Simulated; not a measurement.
# YRh: a line through a two-coordinate scan, part 2 of 2

How does the energy of YRh (Pm-3m, No. 221; 2 atoms in the cell) vary with equal normal strain along x, y and z, at amplitude of mode 4 (146 cm⁻¹) = −0.215 Å?

DFT PBEsol, scalar-relativistic, plane waves, PAW. Earlier steps stand in the parts before.

### Step 6. Variant: basis.precision f64, occupations.method cold, occupations.width 0.01, n_extra_bands 8, eigensolver.kind davidson

input.yaml reads:

```yaml
crystal:
  lattice:
    - [3.3553139323, 0.0, 0.0]
    - [0.0, 3.3553139323, 0.0]
    - [0.0, 0.0, 3.3553139323]
  atoms:
    - { symbol: "Y", position: [0.4364543812, 0.5, 0.5] }
    - { symbol: Rh, position: [0.0549006304, 0.0, 0.0] }
basis:
  ecutwfc: 420
  precision: f64
kpoints:
  mp_grid: { grid: [14, 14, 14] }
hamiltonian:
  xc: pbesol
scf:
  occupations: { method: cold, width: 0.01 }
  n_extra_bands: 8
  eigensolver: { kind: davidson }
output:
  forces: true
  eigenvalues: true
  stress: true
```

On the command line:

```console
> dft run input.yaml --threads 1 --pin off --max-ram 2048MiB --backend cpu --events-out ev --progress --plain --runs-dir out
```

The program printed, cut to the lines that bear on the results:

```text
Warning: RAYON_NUM_THREADS=1 ignored (pool sized by the plan → 1); use --threads N
scf.n_extra_bands = 8 over 14 filled bands (N_el = 28.0): the run solves 22 bands
[...]
Pseudopotentials: kind: paw
Pseudopotential: Y, paw, valence charge 11, recommended cutoff 420 eV (normal), Y.paw
Pseudopotential: Rh, paw, valence charge 17, recommended cutoff 420 eV (normal), Rh.paw
Functional definition: PBEsol
[...]
Crystal: 2 atoms, lattice volume = 37.775 Å³
Basis set: ecut = 420 eV, 739 PW (Γ), exchange–correlation on 48×48×48 points (8 copies of the dense FFT grid, shifted against one another)
Bands: 22, of which v1, the nominal top of the filled ones, is band 14 counted from 1 (13 counted from 0)
Symmetry: 8 space group operations
Space group: P4mm (ITA 99), of the structure as read, at distance tolerance 3.4e-5 Å
k-points: 288 of 2744 (time reversal used)
[...]
SCF iter   7: F=-10135.082659 eV  HF=-10135.082659 eV  |F-HF|=5.17e-9  |Δ(HF+E_count)|=   2.78e-8  S|Δr|=    0.00e0  Δρ=5.17e-6  dr2=6.45e-9  ethr=3.88e-10  ⟨swp⟩=3.0  Hψ=11946  notcnv=0  defer=6
[...]
SCF converged after 7 iterations
Stability not checked: this state was not tested for a lower state beside it, because cold or Methfessel-Paxton smearing, or corrected tetrahedra, fill the levels in a way that the test cannot read (fill_not_monotonic; see scf.lower_state_search)
Free energy (F): -10135.082659 eV
[...]
E sigma→0 (E₀):  -10135.082659 eV
Entropy (-TS):   -0.000000 eV (-0.000 meV/atom)
Fermi energy:    16.324971 eV
[...]
--- Forces (eV/Å), atoms counted from 1 ---
  atom   1  Y      1.64468573     0.00000000     0.00000000
  atom   2  Rh    -1.64472575     0.00000000     0.00000000
[...]
--- Stress (GPa, compression-positive) ---
        3.287025       0.000000       0.000000
        0.000000       9.839870       0.000000
        0.000000       0.000000       9.839870
  P = ⅓ Tr σ = 7.6556 GPa (76.556 kbar)
--- Band table (eV; the first three rows and the last of 288) ---
[... band rows left out ...]
[...]
```

Run time: 29 s. Hardware: 1 thread of Intel Xeon Platinum 8175M at 2.50GHz (Skylake/Cascade Lake), shared host; peak memory 0.47 GiB.

```
    run     ending        energy change  pressure (GPa)  gap (eV)  force (eV/Å)  cycles  time
 step 5  converged                    0             7.7      0.00          1.65       6  16 s
variant  converged  +0.2 meV/atom (σ→0)             7.7      0.00          1.64       7  29 s
```

Changing the arithmetic precision, smearing, band count and solver leaves the energy as it was (+0.2 meV/atom). Cost: 7 SCF cycles against 6, 29 s against 16 s.

### Step 7. Point (−0.215 Å, 0.00 %)

input.yaml reads:

```yaml
crystal:
  lattice:
    - [3.3833961201, 0.0, 0.0]
    - [0.0, 3.3833961201, 0.0]
    - [0.0, 0.0, 3.3833961201]
  atoms:
    - { symbol: "Y", position: [0.4364543812, 0.5, 0.5] }
    - { symbol: Rh, position: [0.0549006304, 0.0, 0.0] }
basis:
  ecutwfc: 420
kpoints:
  mp_grid: { grid: [14, 14, 14] }
hamiltonian:
  xc: pbesol
scf:
  occupations: { method: gaussian, width: 0.15 }
output:
  forces: true
  stress: true
  eigenvalues: true
```

On the command line:

```console
> dft run input.yaml --threads 1 --pin off --max-ram 2048MiB --backend cpu --events-out ev --progress --plain --runs-dir out
```

The program printed, cut to the lines that bear on the results:

```text
Warning: RAYON_NUM_THREADS=1 ignored (pool sized by the plan → 1); use --threads N
[...]
Pseudopotentials: kind: paw
Pseudopotential: Y, paw, valence charge 11, recommended cutoff 420 eV (normal), Y.paw
Pseudopotential: Rh, paw, valence charge 17, recommended cutoff 420 eV (normal), Rh.paw
Functional definition: PBEsol
[...]
Crystal: 2 atoms, lattice volume = 38.731 Å³
Basis set: ecut = 420 eV, 739 PW (Γ), exchange–correlation on 48×48×48 points (8 copies of the dense FFT grid, shifted against one another)
Bands: 18, of which v1, the nominal top of the filled ones, is band 14 counted from 1 (13 counted from 0)
Symmetry: 8 space group operations
Space group: P4mm (ITA 99), of the structure as read, at distance tolerance 3.4e-5 Å
k-points: 288 of 2744 (time reversal used)
[...]
SCF iter   1: F=—  HF=-10135.132079 eV  |F-HF|=—  |Δ(HF+E_count)|=         —  Δρ=1.09e-2  dr2=6.45e-2  ethr=1.77e-3  ⟨swp⟩=4.1  Hψ=20952  notcnv=0
[...]
SCF iter   6: F=-10135.124978 eV  HF=-10135.124978 eV  |F-HF|=1.61e-9  |Δ(HF+E_count)|=   9.59e-8  Δρ=1.09e-5  dr2=2.34e-8  ethr=3.57e-10  ⟨swp⟩=5.2  Hψ=23256  notcnv=0
[...]
SCF converged after 6 iterations
Free energy (F): -10135.124978 eV
[...]
E sigma→0 (E₀):  -10135.118555 eV
Entropy (-TS):   -0.012846 eV (-6.423 meV/atom)
Fermi energy:    15.832005 eV
[...]
--- Forces (eV/Å), atoms counted from 1 ---
  atom   1  Y      1.51268600    -0.00000000     0.00000000
  atom   2  Rh    -1.51281608     0.00000000     0.00000000
[...]
--- Stress (GPa, compression-positive) ---
        0.549185      -0.000000       0.000000
       -0.000000       6.188953       0.000000
        0.000000       0.000000       6.188953
  P = ⅓ Tr σ = 4.3090 GPa (43.090 kbar)
--- Band table (eV; the first three rows and the last of 288) ---
  k-point 0: bands = ["-62.1107", "-30.0767", "-30.0767", "-30.0323", "-26.0049", "-5.9037", "-5.8638", "-5.8638", "9.9916", "11.5602", "12.1175", "13.8098", "14.2678", "14.2678", "17.1988", "18.4760", "21.4827", "21.4827"]
[...]
```

Run time: 16 s. Hardware: 1 thread of Intel Xeon Platinum 8175M at 2.50GHz (Skylake/Cascade Lake), shared host; peak memory 0.54 GiB.

That is 305 meV from the zero.

### Step 8. Grid point (−0.215 Å, 0.83 %)

input.yaml: that of step 7 with these lines changed.

```diff
@@ -2,5 +2,5 @@
   lattice:
-    - [3.3833961201, 0.0, 0.0]
-    - [0.0, 3.3833961201, 0.0]
-    - [0.0, 0.0, 3.3833961201]
+    - [3.4114783079, 0.0, 0.0]
+    - [0.0, 3.4114783079, 0.0]
+    - [0.0, 0.0, 3.4114783079]
   atoms:
```

On the command line:

```console
> dft run input.yaml --threads 1 --pin off --max-ram 2048MiB --backend cpu --events-out ev --progress --plain --runs-dir out
```

The program printed, cut to the lines that bear on the results:

```text
[...]
SCF converged after 6 iterations
Free energy (F): -10135.141714 eV
[...]
E sigma→0 (E₀):  -10135.135132 eV
Entropy (-TS):   -0.013165 eV (-6.583 meV/atom)
Fermi energy:    15.357125 eV
[...]
--- Forces (eV/Å), atoms counted from 1 ---
  atom   1  Y      1.37961508     0.00000000     0.00000000
  atom   2  Rh    -1.37974017     0.00000000     0.00000000
[...]
--- Stress (GPa, compression-positive) ---
       -1.955210       0.000000       0.000000
       -0.000000       2.884316       0.000000
        0.000000       0.000000       2.884316
  P = ⅓ Tr σ = 1.2711 GPa (12.711 kbar)
--- Band table (eV; the first three rows and the last of 288) ---
  k-point 0: bands = ["-62.5304", "-30.4925", "-30.4925", "-30.4505", "-26.5224", "-6.4281", "-6.3861", "-6.3861", "9.5915", "11.2465", "11.7815", "13.4127", "13.8526", "13.8526", "16.7252", "17.9674", "20.9029", "20.9029"]
[...]
```

It took 16 s on 1 thread of Intel Xeon Platinum 8175M at 2.50GHz (Skylake/Cascade Lake), shared host; peak memory 0.54 GiB.

On the map this point reads 288 meV.

### Step 9. The run at (−0.215 Å, 1.67 %)

input.yaml: that of step 8 with these lines changed.

```diff
@@ -2,5 +2,5 @@
   lattice:
-    - [3.4114783079, 0.0, 0.0]
-    - [0.0, 3.4114783079, 0.0]
-    - [0.0, 0.0, 3.4114783079]
+    - [3.4398988353, 0.0, 0.0]
+    - [0.0, 3.4398988353, 0.0]
+    - [0.0, 0.0, 3.4398988353]
   atoms:
```

On the command line:

```console
> dft run input.yaml --threads 1 --pin off --max-ram 2048MiB --backend cpu --events-out ev --progress --plain --runs-dir out
```

The program printed, cut to the lines that bear on the results:

```text
[...]
SCF converged after 6 iterations
Free energy (F): -10135.140894 eV
[...]
E sigma→0 (E₀):  -10135.134158 eV
Entropy (-TS):   -0.013472 eV (-6.736 meV/atom)
Fermi energy:    14.892650 eV
[...]
--- Forces (eV/Å), atoms counted from 1 ---
  atom   1  Y      1.25094511     0.00000000     0.00000000
  atom   2  Rh    -1.25105825     0.00000000     0.00000000
[...]
--- Stress (GPa, compression-positive) ---
       -4.201868       0.000000       0.000000
        0.000000      -0.109103       0.000000
        0.000000       0.000000      -0.109103
  P = ⅓ Tr σ = -1.4734 GPa (-14.734 kbar)
--- Band table (eV; the first three rows and the last of 288) ---
  k-point 0: bands = ["-62.9413", "-30.8997", "-30.8997", "-30.8600", "-27.0344", "-6.9459", "-6.9018", "-6.9018", "9.2027", "10.9380", "11.4516", "13.0233", "13.4459", "13.4459", "16.2600", "17.4678", "20.3322", "20.3322"]
[...]
```

Wall time 16 s (1 thread of Intel Xeon Platinum 8175M at 2.50GHz (Skylake/Cascade Lake), shared host); peak memory 0.54 GiB.

On the map this point reads 289 meV.

### Step 10. Grid point (−0.215 Å, 2.50 %)

input.yaml: that of step 9 with these lines changed.

```diff
@@ -2,5 +2,5 @@
   lattice:
-    - [3.4398988353, 0.0, 0.0]
-    - [0.0, 3.4398988353, 0.0]
-    - [0.0, 0.0, 3.4398988353]
+    - [3.4679810231, 0.0, 0.0]
+    - [0.0, 3.4679810231, 0.0]
+    - [0.0, 0.0, 3.4679810231]
   atoms:
```

On the command line:

```console
> dft run input.yaml --threads 1 --pin off --max-ram 2048MiB --backend cpu --events-out ev --progress --plain --runs-dir out
```

The program printed, cut to the lines that bear on the results:

```text
Warning: RAYON_NUM_THREADS=1 ignored (pool sized by the plan → 1); use --threads N
[...]
Pseudopotentials: kind: paw
Pseudopotential: Y, paw, valence charge 11, recommended cutoff 420 eV (normal), Y.paw
Pseudopotential: Rh, paw, valence charge 17, recommended cutoff 420 eV (normal), Rh.paw
Functional definition: PBEsol
[...]
Crystal: 2 atoms, lattice volume = 41.709 Å³
Basis set: ecut = 420 eV, 799 PW (Γ), exchange–correlation on 48×48×48 points (8 copies of the dense FFT grid, shifted against one another)
Bands: 18, of which v1, the nominal top of the filled ones, is band 14 counted from 1 (13 counted from 0)
Symmetry: 8 space group operations
Space group: P4mm (ITA 99), of the structure as read, at distance tolerance 3.5e-5 Å
k-points: 288 of 2744 (time reversal used)
[...]
SCF iter   1: F=—  HF=-10135.131499 eV  |F-HF|=—  |Δ(HF+E_count)|=         —  Δρ=1.10e-2  dr2=7.25e-2  ethr=1.77e-3  ⟨swp⟩=4.1  Hψ=20894  notcnv=0
[...]
SCF iter   6: F=-10135.123907 eV  HF=-10135.123907 eV  |F-HF|=1.02e-8  |Δ(HF+E_count)|=   2.02e-9  Δρ=1.11e-5  dr2=2.28e-8  ethr=3.57e-10  ⟨swp⟩=3.0  Hψ=21382  notcnv=0
[...]
SCF converged after 6 iterations
Free energy (F): -10135.123907 eV
[...]
E sigma→0 (E₀):  -10135.117025 eV
Entropy (-TS):   -0.013763 eV (-6.881 meV/atom)
Fermi energy:    14.448991 eV
[...]
--- Forces (eV/Å), atoms counted from 1 ---
  atom   1  Y      1.12953514    -0.00000000     0.00000000
  atom   2  Rh    -1.12962783     0.00000000     0.00000000
[...]
--- Stress (GPa, compression-positive) ---
       -6.164396       0.000000       0.000000
        0.000000      -2.752048       0.000000
        0.000000       0.000000      -2.752048
  P = ⅓ Tr σ = -3.8895 GPa (-38.895 kbar)
--- Band table (eV; the first three rows and the last of 288) ---
  k-point 0: bands = ["-63.3341", "-31.2891", "-31.2891", "-31.2516", "-27.5288", "-7.4451", "-7.3990", "-7.3990", "8.8338", "10.6418", "11.1352", "12.6506", "13.0568", "13.0568", "15.8140", "16.9885", "19.7838", "19.7838"]
[...]
```

Run time: 17 s. Hardware: 1 thread of Intel Xeon Platinum 8175M at 2.50GHz (Skylake/Cascade Lake), shared host; peak memory 0.55 GiB.

Energy on the map's scale: 306 meV.

### Step 11. What came out

What follows sums up all 2 parts.

| equal normal strain along x, y and z (%) | step | energy (meV) | slope (meV per %) | pressure (GPa) | largest force on an atom (eV/Å) |
| --- | --- | --- | --- | --- | --- |
| −2.50 | 3 | 476 | −109 | 15.8 | 1.95 |
| −1.67 | 4 | 397 | −81 | 11.5 | 1.80 |
| −0.83 | 5 | 340 | −55 | 7.7 | 1.65 |
| 0.00 | 7 | 305 | −31 | 4.3 | 1.51 |
| 0.83 | 8 | 288 | −9 | 1.3 | 1.38 |
| 1.67 | 9 | 289 | 11 | −1.5 | 1.25 |
| 2.50 | 10 | 306 | 30 | −3.9 | 1.13 |

Energies count from the relaxed high-symmetry cell. Slopes come from the forces (and the stress, where the cell changes), not from differences of energies.

```
                                                                                                                                               run        outcome
step 6, run with basis.precision f64, occupations.method cold, occupations.width 0.01, n_extra_bands 8, eigensolver.kind davidson (against step 5)  +0.2 meV/atom
```

What this shows: Along the line the energy is lowest at 0.83 %, 288 meV from the zero. Energies and slopes round the minimum, fitted together, put the minimum at 1.207 %, with a curvature of about 24 meV per %². The highest point computed, at −2.50 %, lies 188 meV above the lowest. This is one cut through a surface in two coordinates; the map's lowest point lies off it. A rigid map gives upper bounds: relaxing the other coordinates can only lower a point.
